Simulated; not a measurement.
# V3Pt: a listed cell, distorted in several ways

How do energy, forces, pressure and gap of V3Pt change under random distortions, further strains and shifts, swapped elements, distortions that keep the symmetry? Each case is one self-consistent run.

Program: an electronic-structure code. Level of theory: DFT PBEsol, scalar-relativistic, plane waves, PAW. These are calculated values, not measurements.

### 1 The system as given

The structure is cubic, space group Pm-3m (No. 221). The conventional cell has a = 3.918 Å, b = 3.918 Å, c = 3.918 Å, α = 90.00°, β = 90.00°, γ = 90.00°. V (site symmetry 4/mmm) has 8 V at 2.77 Å and 4 Pt at 2.77 Å as nearest neighbours. Around Pt (site symmetry m-3m) lie 12 V at 2.77 Å.

Coordinates:

```cif
data_structure
_symmetry_space_group_name_H-M 'P 1'
_symmetry_Int_Tables_number 1
_cell_length_a 3.9180
_cell_length_b 3.9180
_cell_length_c 3.9180
_cell_angle_alpha 90.000
_cell_angle_beta 90.000
_cell_angle_gamma 90.000
_cell_volume 60.14
loop_
_atom_site_label
_atom_site_type_symbol
_atom_site_fract_x
_atom_site_fract_y
_atom_site_fract_z
_atom_site_occupancy
V1 V 0.00000 0.50000 0.50000 1
V2 V 0.50000 0.00000 0.50000 1
V3 V 0.50000 0.50000 0.00000 1
Pt1 Pt 0.00000 0.00000 0.00000 1
```

The structure comes from the Crystallography Open Database.

### 2 Random moves and strain, cell strained

What differs from the listed cell: strain xx, yy, zz, yz, xz, xy = -3.1, -3.8, -3.0, -0.5, +0.1, +0.0 %; atoms moved by 0.06 Å root mean square, at most 0.07 Å.

Contents of input.yaml:

```yaml
crystal:
  lattice:
    - [3.79767822, -0.00090114, 0.00505422]
    - [-0.00090114, 3.76954698, -0.01904148]
    - [0.00505422, -0.01904148, 3.80018574]
  atoms:
    - { symbol: V, position: [0.0119984686, 0.5079402757, 0.4961562021] }
    - { symbol: V, position: [0.4988616641, -0.0134941297, 0.5031036243] }
    - { symbol: V, position: [0.5030576825, 0.5115849923, 0.0090148035] }
    - { symbol: Pt, position: [-0.0139152629, -0.0060311383, -0.0082720776] }
basis:
  ecutwfc: 420
kpoints:
  mp_grid: { grid: [10, 10, 10] }
hamiltonian:
  xc: pbesol
scf:
  occupations: { method: gaussian, width: 0.1 }
output:
  forces: true
  stress: true
  eigenvalues: true
  populations: true
```

The log of the run (excerpt; [...] marks lines left out):

```text
Warning: RAYON_NUM_THREADS=1 ignored (pool sized by the plan → 1); use --threads N
[...]
Pseudopotentials: kind: paw
Pseudopotential: V, paw, valence charge 13, recommended cutoff 420 eV (normal), V.paw
Pseudopotential: Pt, paw, valence charge 18, recommended cutoff 420 eV (normal), Pt.paw
Functional definition: PBEsol
[...]
Crystal: 4 atoms, lattice volume = 54.400 Å³
Basis set: ecut = 420 eV, 1037 PW (Γ), exchange–correlation on 54×54×54 points (8 copies of the dense FFT grid, shifted against one another)
Bands: 35, of which v1, the nominal top of the filled ones, is band 29 counted from 1 (28 counted from 0)
Symmetry: 1 space group operations
Space group: P1 (ITA 1), of the structure as read, at distance tolerance 3.8e-5 Å
k-points: 504 of 1000 (time reversal used)
[...]
SCF iter   1: F=—  HF=-21040.621187 eV  |F-HF|=—  |Δ(HF+E_count)|=         —  Δρ=1.12e-2  dr2=6.11e-2  ethr=1.77e-3  ⟨swp⟩=4.0  Hψ=55727  notcnv=0
[...]
SCF iter   7: F=-21040.605391 eV  HF=-21040.605391 eV  |F-HF|=4.44e-10  |Δ(HF+E_count)|=   1.87e-8  Δρ=3.06e-6  dr2=3.96e-9  ethr=1.75e-10  ⟨swp⟩=3.0  Hψ=48281  notcnv=0
[...]
SCF converged after 7 iterations
Free energy (F): -21040.605391 eV
[...]
E sigma→0 (E₀):  -21040.589164 eV
Entropy (-TS):   -0.032453 eV (-8.113 meV/atom)
Fermi energy:    19.033261 eV
[...]
--- Forces (eV/Å), atoms counted from 1 ---
  atom   1  V     -0.05880549    -0.70655764    -0.00655770
  atom   2  V     -0.20868976     0.57404899    -0.19937799
  atom   3  V     -0.31347042    -0.79383699    -0.08768628
  atom   4  Pt     0.58095530     0.92634546     0.29361618
[...]
--- Stress (GPa, compression-positive) ---
        0.347340       0.216971      -0.171524
        0.216971      -0.688887       0.676474
       -0.171524       0.676474       0.526794
  P = ⅓ Tr σ = 0.0617 GPa (0.617 kbar)
--- Band table (eV; the first three rows and the last of 504) ---
[...]
--- Löwdin populations: 4 sites ---
  site symbol       q [e]
     0      V     12.8284
     1      V     12.8297
     2      V     12.8296
     3     Pt     17.8494
  spilling = 0.011628 (of n_electrons = 57.000000)
```

Wall time 94 s (1 thread of an Arm CPU, shared host); peak memory 0.88 GiB.

Per atom:

```
atom  Löwdin electrons
  V1             12.83
  V2             12.83
  V3             12.83
 Pt4             17.85
```

The Löwdin counts miss 0.66 of the 57 electrons, which the atomic orbitals do not span, so they are no charges.

Sizes of the forces (eV/Å): V1 0.71, V2 0.64, V3 0.86, Pt4 1.13.

### 3 A change within the space group

The change: strain xx, yy, zz, yz, xz, xy = -1.8, -1.8, -1.8, +0.0, +0.0, +0.0 %.

Contents of input.yaml:

```yaml
crystal:
  lattice:
    - [3.84912156, 0.0, 0.0]
    - [0.0, 3.84912156, 0.0]
    - [0.0, 0.0, 3.84912156]
  atoms:
    - { symbol: V, position: [0.0, 0.5, 0.5] }
    - { symbol: V, position: [0.5, 0.0, 0.5] }
    - { symbol: V, position: [0.5, 0.5, 0.0] }
    - { symbol: Pt, position: [0.0, 0.0, 0.0] }
basis:
  ecutwfc: 420
kpoints:
  mp_grid: { grid: [12, 12, 12] }
hamiltonian:
  xc: pbesol
scf:
  occupations: { method: gaussian, width: 0.1 }
output:
  forces: true
  stress: true
  eigenvalues: true
```

The log of the run (excerpt; [...] marks lines left out):

```text
Warning: RAYON_NUM_THREADS=1 ignored (pool sized by the plan → 1); use --threads N
[...]
Pseudopotentials: kind: paw
Pseudopotential: V, paw, valence charge 13, recommended cutoff 420 eV (normal), V.paw
Pseudopotential: Pt, paw, valence charge 18, recommended cutoff 420 eV (normal), Pt.paw
Functional definition: PBEsol
[...]
Crystal: 4 atoms, lattice volume = 57.028 Å³
Basis set: ecut = 420 eV, 1141 PW (Γ), exchange–correlation on 54×54×54 points (8 copies of the dense FFT grid, shifted against one another)
Bands: 35, of which v1, the nominal top of the filled ones, is band 29 counted from 1 (28 counted from 0)
Symmetry: 48 space group operations
Space group: Pm-3m (ITA 221), of the structure as read, at distance tolerance 3.8e-5 Å
k-points: 84 of 1728
[...]
SCF iter   1: F=—  HF=-21040.598262 eV  |F-HF|=—  |Δ(HF+E_count)|=         —  Δρ=9.74e-3  dr2=4.31e-2  ethr=1.77e-3  ⟨swp⟩=3.8  Hψ=9101  notcnv=0
[...]
SCF iter   7: F=-21040.585792 eV  HF=-21040.585792 eV  |F-HF|=5.09e-10  |Δ(HF+E_count)|=   3.74e-9  Δρ=2.80e-6  dr2=2.96e-9  ethr=1.75e-10  ⟨swp⟩=6.0  Hψ=9321  notcnv=0
[...]
SCF converged after 7 iterations
Free energy (F): -21040.585792 eV
[...]
E sigma→0 (E₀):  -21040.568083 eV
Entropy (-TS):   -0.035418 eV (-8.855 meV/atom)
Fermi energy:    17.987528 eV
[...]
--- Forces (eV/Å), atoms counted from 1 ---
  atom   1  V      0.00000000    -0.00000000    -0.00000000
  atom   2  V      0.00000000    -0.00000000     0.00000000
  atom   3  V      0.00000000     0.00000000    -0.00000000
  atom   4  Pt     0.00000000     0.00000000    -0.00000000
[...]
--- Stress (GPa, compression-positive) ---
      -10.555640       0.000000       0.000000
       -0.000000     -10.555640       0.000000
        0.000000       0.000000     -10.555640
  P = ⅓ Tr σ = -10.5556 GPa (-105.556 kbar)
--- Band table (eV; the first three rows and the last of 84) ---
[...]
```

It took 7.2 s on 1 thread of an Arm CPU, shared host; peak memory 0.4 GiB.

### 4 A change within the space group

What differs from the listed cell: strain xx, yy, zz, yz, xz, xy = +2.6, +2.6, +2.6, +0.0, +0.0, +0.0 %.

Edit input.yaml of step 3 so:

```diff
@@ -2,5 +2,5 @@
   lattice:
-    - [3.84912156, 0.0, 0.0]
-    - [0.0, 3.84912156, 0.0]
-    - [0.0, 0.0, 3.84912156]
+    - [4.02100422, 0.0, 0.0]
+    - [0.0, 4.02100422, 0.0]
+    - [0.0, 0.0, 4.02100422]
   atoms:
@@ -22 +22,2 @@
   eigenvalues: true
+  populations: true
```

The log of the run (excerpt; [...] marks lines left out):

```text
Warning: RAYON_NUM_THREADS=1 ignored (pool sized by the plan → 1); use --threads N
[...]
Pseudopotentials: kind: paw
Pseudopotential: V, paw, valence charge 13, recommended cutoff 420 eV (normal), V.paw
Pseudopotential: Pt, paw, valence charge 18, recommended cutoff 420 eV (normal), Pt.paw
Functional definition: PBEsol
[...]
Crystal: 4 atoms, lattice volume = 65.014 Å³
Basis set: ecut = 420 eV, 1309 PW (Γ), exchange–correlation on 54×54×54 points (8 copies of the dense FFT grid, shifted against one another)
Bands: 35, of which v1, the nominal top of the filled ones, is band 29 counted from 1 (28 counted from 0)
Symmetry: 48 space group operations
Space group: Pm-3m (ITA 221), of the structure as read, at distance tolerance 4.0e-5 Å
k-points: 84 of 1728
[...]
SCF iter   1: F=—  HF=-21039.572808 eV  |F-HF|=—  |Δ(HF+E_count)|=         —  Δρ=9.46e-3  dr2=4.77e-2  ethr=1.77e-3  ⟨swp⟩=3.7  Hψ=8998  notcnv=0
[...]
SCF converged after 7 iterations
Free energy (F): -21039.560588 eV
[...]
E sigma→0 (E₀):  -21039.539703 eV
Entropy (-TS):   -0.041772 eV (-10.443 meV/atom)
Fermi energy:    15.309739 eV
[...]
--- Forces (eV/Å), atoms counted from 1 ---
  atom   1  V      0.00000000     0.00000000    -0.00000000
  atom   2  V     -0.00000000    -0.00000000     0.00000000
  atom   3  V      0.00000000     0.00000000    -0.00000000
  atom   4  Pt     0.00000000     0.00000000     0.00000000
[...]
--- Stress (GPa, compression-positive) ---
      -28.167577       0.000000       0.000000
       -0.000000     -28.167577      -0.000000
        0.000000       0.000000     -28.167577
  P = ⅓ Tr σ = -28.1676 GPa (-281.676 kbar)
--- Band table (eV; the first three rows and the last of 84) ---
[...]
--- Löwdin populations: 4 sites ---
  site symbol       q [e]
     0      V     12.7668
     1      V     12.7668
     2      V     12.7668
     3     Pt     17.9605
  spilling = 0.012968 (of n_electrons = 57.000000)
```

Run time: 11 s. Hardware: 1 thread of an Arm CPU, shared host; peak memory 0.42 GiB.

Per atom:

```
atom  Löwdin electrons
  V1             12.77
  V2             12.77
  V3             12.77
 Pt4             17.96
```

The Löwdin counts miss 0.74 of the 57 electrons, which the atomic orbitals do not span, so they are no charges.

### 5 Substitution of an element, cell strained: Pt → Re, first probe

The change: Re takes all sites of Pt, and lengths are scaled by 1.015 as a first guess of the size; strain xx, yy, zz, yz, xz, xy = -3.7, -3.7, -3.7, +0.0, +0.0, +0.0 %.

Contents of input.yaml:

```yaml
crystal:
  lattice:
    - [3.8309403279, 0.0, 0.0]
    - [0.0, 3.8309403279, 0.0]
    - [0.0, 0.0, 3.8309403279]
  atoms:
    - { symbol: V, position: [0.0, 0.5, 0.5], spin: 2.0 }
    - { symbol: V, position: [0.5, 0.0, 0.5], spin: 2.0 }
    - { symbol: V, position: [0.5, 0.5, 0.0], spin: 2.0 }
    - { symbol: Re, position: [0.0, 0.0, 0.0] }
basis:
  ecutwfc: 420
kpoints:
  mp_grid: { grid: [6, 6, 6] }
hamiltonian:
  xc: pbesol
scf:
  occupations: { method: gaussian, width: 0.1 }
  lower_state_search: "off"
output:
  forces: true
  stress: true
  eigenvalues: true
  populations: true
magnetization:
  spin_polarized: true
```

The log of the run (excerpt; [...] marks lines left out):

```text
[...]
SCF converged after 23 iterations
Magnetization: 0.2836 μB (27.1418 up, 26.8582 down)
Absolute magnetization: 0.2921 μB (∫|ρ↑−ρ↓|, with the PAW one-centre terms)
Spin contamination: 0.0012 ħ² per cell (⟨S²⟩ above its minimum at these occupations)
Per-site moments (μB) at R_I (Å): [(0.08344670325054894, 1.1174146022238813), (0.08344670325054909, 1.1174146022238813), (0.0834467032505489, 1.1174146022238813), (-0.0035962527585705413, 1.1174146022238813)]
Free energy (F): -19392.389820 eV
[...]
E sigma→0 (E₀):  -19392.368684 eV
Entropy (-TS):   -0.042272 eV (-10.568 meV/atom)
Fermi energy:    18.161210 eV
[...]
--- Forces (eV/Å), atoms counted from 1 ---
  atom   1  V      0.00000000    -0.00000000     0.00000000
  atom   2  V     -0.00000000    -0.00000000     0.00000000
  atom   3  V     -0.00000000    -0.00000000     0.00000000
  atom   4  Re    -0.00000000     0.00000000    -0.00000000
[...]
--- Stress (GPa, compression-positive) ---
       -5.901593      -0.000000       0.000000
       -0.000000      -5.901593      -0.000000
        0.000000      -0.000000      -5.901593
  P = ⅓ Tr σ = -5.9016 GPa (-59.016 kbar)
--- Band table (eV; the first three rows and the last of 40) ---
[...]
--- Löwdin populations: 4 sites ---
  site symbol       q [e]    m [muB]
     0      V     12.7723     0.0957
     1      V     12.7723     0.0957
     2      V     12.7723     0.0957
     3     Re     15.0739    -0.0079
  spilling = 0.011280 (of n_electrons = 54.000000)
```

Wall time 11 s (1 thread of an Arm CPU, shared host); peak memory 0.37 GiB.

By site:

```
atom  moment in the atom's sphere (μB)  Löwdin electrons
  V1                              0.08             12.77
  V2                              0.08             12.77
  V3                              0.08             12.77
 Re4                              0.00             15.07
```

The Löwdin counts miss 0.61 of the 54 electrons, which the atomic orbitals do not span, so they are no charges.

### 6 One element swapped, cell strained: Pt → Re

Contents of input.yaml:

```yaml
crystal:
  lattice:
    - [3.8309403279, 0.0, 0.0]
    - [0.0, 3.8309403279, 0.0]
    - [0.0, 0.0, 3.8309403279]
  atoms:
    - { symbol: V, position: [0.0, 0.5, 0.5], spin: 0.17 }
    - { symbol: V, position: [0.5, 0.0, 0.5], spin: 0.17 }
    - { symbol: V, position: [0.5, 0.5, 0.0], spin: 0.17 }
    - { symbol: Re, position: [0.0, 0.0, 0.0], spin: -0.01 }
basis:
  ecutwfc: 420
kpoints:
  mp_grid: { grid: [12, 12, 12] }
hamiltonian:
  xc: pbesol
scf:
  occupations: { method: gaussian, width: 0.1 }
output:
  forces: true
  stress: true
  eigenvalues: true
  populations: true
magnetization:
  spin_polarized: true
```

The log of the run (excerpt; [...] marks lines left out):

```text
Warning: RAYON_NUM_THREADS=1 ignored (pool sized by the plan → 1); use --threads N
[...]
Pseudopotentials: kind: paw
Pseudopotential: V, paw, valence charge 13, recommended cutoff 420 eV (normal), V.paw
Pseudopotential: Re, paw, valence charge 15, recommended cutoff 420 eV (normal), Re.paw
Functional definition: PBEsol
[...]
Crystal: 4 atoms, lattice volume = 56.223 Å³
Basis set: ecut = 420 eV, 1045 PW (Γ), exchange–correlation on 54×54×54 points (8 copies of the dense FFT grid, shifted against one another)
Bands: 33, of which v1, the nominal top of the filled ones, is band 27 counted from 1 (26 counted from 0)
Symmetry: 48 space group operations
Space group: Pm-3m (ITA 221), of the structure as read, at distance tolerance 3.8e-5 Å
Magnetic group: BNS 221.92 (UNI 1594), of the structure as read, at distance tolerance 3.8e-5 Å
k-points: 84 of 1728
[...]
Starting moments: Σ|m| = 0.52 μB on 4 of 4 sites
[...]
WARN: the starting moments were not kept: the SCF closed with an absolute magnetisation of 6.9e-6 μB, where they sum to 0.52 μB in size (4 sites). That is at most 0.1 of that sum. Measured as dr2_m measures the in/out step, that magnetisation stands 9.7e-12 eV from none, at or under the [...]
Per-site moments (μB) at R_I (Å): [(1.9902255953841305e-6, 1.1174146022238813), (1.9902255951503863e-6, 1.1174146022238813), (1.9902255954914415e-6, 1.1174146022238813), (-8.567876695467206e-8, 1.1174146022238813)]
Free energy (F): -19392.394405 eV
[...]
E sigma→0 (E₀):  -19392.376664 eV
Entropy (-TS):   -0.035483 eV (-8.871 meV/atom)
Fermi energy:    18.162703 eV
[...]
--- Forces (eV/Å), atoms counted from 1 ---
  atom   1  V      0.00000000    -0.00000000    -0.00000000
  atom   2  V      0.00000000    -0.00000000     0.00000000
  atom   3  V      0.00000000    -0.00000000     0.00000000
  atom   4  Re    -0.00000000    -0.00000000    -0.00000000
[...]
--- Stress (GPa, compression-positive) ---
       -6.135182      -0.000000      -0.000000
       -0.000000      -6.135182       0.000000
       -0.000000       0.000000      -6.135182
  P = ⅓ Tr σ = -6.1352 GPa (-61.352 kbar)
--- Band table (eV; the first three rows and the last of 168) ---
[...]
--- Löwdin populations: 4 sites ---
  site symbol       q [e]    m [muB]
     0      V     12.7733     0.0000
     1      V     12.7733     0.0000
     2      V     12.7733     0.0000
     3     Re     15.0729    -0.0000
  spilling = 0.011245 (of n_electrons = 54.000000)
```

Run time: 27 s. Hardware: 1 thread of an Arm CPU, shared host; peak memory 0.55 GiB.

By site:

```
atom  Löwdin electrons
  V1             12.77
  V2             12.77
  V3             12.77
 Re4             15.07
```

The Löwdin counts miss 0.61 of the 54 electrons, which the atomic orbitals do not span, so they are no charges.

### 7 A change within the space group

The change: strain xx, yy, zz, yz, xz, xy = -3.3, -3.3, -3.3, +0.0, +0.0, +0.0 %.

Contents of input.yaml:

```yaml
crystal:
  lattice:
    - [3.78960714, 0.0, 0.0]
    - [0.0, 3.78960714, 0.0]
    - [0.0, 0.0, 3.78960714]
  atoms:
    - { symbol: V, position: [0.0, 0.5, 0.5] }
    - { symbol: V, position: [0.5, 0.0, 0.5] }
    - { symbol: V, position: [0.5, 0.5, 0.0] }
    - { symbol: Pt, position: [0.0, 0.0, 0.0] }
basis:
  ecutwfc: 420
kpoints:
  mp_grid: { grid: [12, 12, 12] }
hamiltonian:
  xc: pbesol
scf:
  occupations: { method: gaussian, width: 0.1 }
output:
  forces: true
  stress: true
  eigenvalues: true
```

The log of the run (excerpt; [...] marks lines left out):

```text
Warning: RAYON_NUM_THREADS=1 ignored (pool sized by the plan → 1); use --threads N
[...]
Pseudopotentials: kind: paw
Pseudopotential: V, paw, valence charge 13, recommended cutoff 420 eV (normal), V.paw
Pseudopotential: Pt, paw, valence charge 18, recommended cutoff 420 eV (normal), Pt.paw
Functional definition: PBEsol
[...]
Crystal: 4 atoms, lattice volume = 54.423 Å³
Basis set: ecut = 420 eV, 1045 PW (Γ), exchange–correlation on 54×54×54 points (8 copies of the dense FFT grid, shifted against one another)
Bands: 35, of which v1, the nominal top of the filled ones, is band 29 counted from 1 (28 counted from 0)
Symmetry: 48 space group operations
Space group: Pm-3m (ITA 221), of the structure as read, at distance tolerance 3.8e-5 Å
k-points: 84 of 1728
[...]
SCF iter   1: F=—  HF=-21040.697641 eV  |F-HF|=—  |Δ(HF+E_count)|=         —  Δρ=1.06e-2  dr2=5.02e-2  ethr=1.77e-3  ⟨swp⟩=3.9  Hψ=9196  notcnv=0
[...]
SCF iter   7: F=-21040.682806 eV  HF=-21040.682806 eV  |F-HF|=2.04e-10  |Δ(HF+E_count)|=  9.75e-10  Δρ=2.47e-6  dr2=2.25e-9  ethr=1.75e-10  ⟨swp⟩=5.4  Hψ=9043  notcnv=0
[...]
SCF converged after 7 iterations
Free energy (F): -21040.682806 eV
[...]
E sigma→0 (E₀):  -21040.665945 eV
Entropy (-TS):   -0.033721 eV (-8.430 meV/atom)
Fermi energy:    19.024959 eV
[...]
--- Forces (eV/Å), atoms counted from 1 ---
  atom   1  V      0.00000000     0.00000000     0.00000000
  atom   2  V      0.00000000    -0.00000000     0.00000000
  atom   3  V      0.00000000     0.00000000    -0.00000000
  atom   4  Pt     0.00000000    -0.00000000     0.00000000
[...]
--- Stress (GPa, compression-positive) ---
       -0.967417      -0.000000       0.000000
        0.000000      -0.967417       0.000000
        0.000000       0.000000      -0.967417
  P = ⅓ Tr σ = -0.9674 GPa (-9.674 kbar)
--- Band table (eV; the first three rows and the last of 84) ---
[...]
```

It took 6.9 s on 1 thread of an Arm CPU, shared host; peak memory 0.4 GiB.

### 8 Results

| step | case | energy (meV/atom) | pressure (GPa) | largest force (eV/Å) | gap on the mesh (eV) |
| --- | --- | --- | --- | --- | --- |
|  | listed cell, run earlier | 0 | -19.2 | 0.00 | 0.00 |
| 2 | random moves and strain, cell strained | -79.0* | 0.1 | 1.13 | 0.00 |
| 3 | a change within the space group | -73.7 | -10.6 | 0.00 | 0.00 |
| 4 | a change within the space group | +183.4 | -28.2 | 0.00 | 0.00 |
| 6 | one element swapped, cell strained: Pt → Re | n/a | -6.1 | 0.00 | 0.00 |
| 7 | a change within the space group | -98.2 | -1.0 | 0.00 | 0.00 |

Energies are counted from the listed cell, with the smearing taken to zero; a star marks another k mesh, which can shift energies by itself, so starred rows don't rank against the others. Other atoms or functionals have another zero of energy (n/a). A gap of 0.00 means none on the mesh at this level.

What this shows: At the listed geometry the pressure is -19.2 GPa and the largest force 0.00 eV/Å: not this functional's equilibrium. Step 7 lies 98.2 meV/atom under the listed cell, so the listed cell is not the lowest arrangement at this level. The costliest is step 4, at 183 meV/atom. Among the distorted cells of the listed formula and level the largest force, 1.13 eV/Å, acts on Pt4 in step 2. The pressure is 0.1 GPa in the smallest cell and -28.2 GPa in the largest; between them shape and moved atoms count too. The distorted cells of the listed formula and level show no gap on the mesh. The runs treat Pt, Re without spin-orbit coupling.

Hardware used for the timed runs behind this: one thread of Arm Neoverse V2 (where recorded). Some machines were shared with other jobs. The program was a development build.
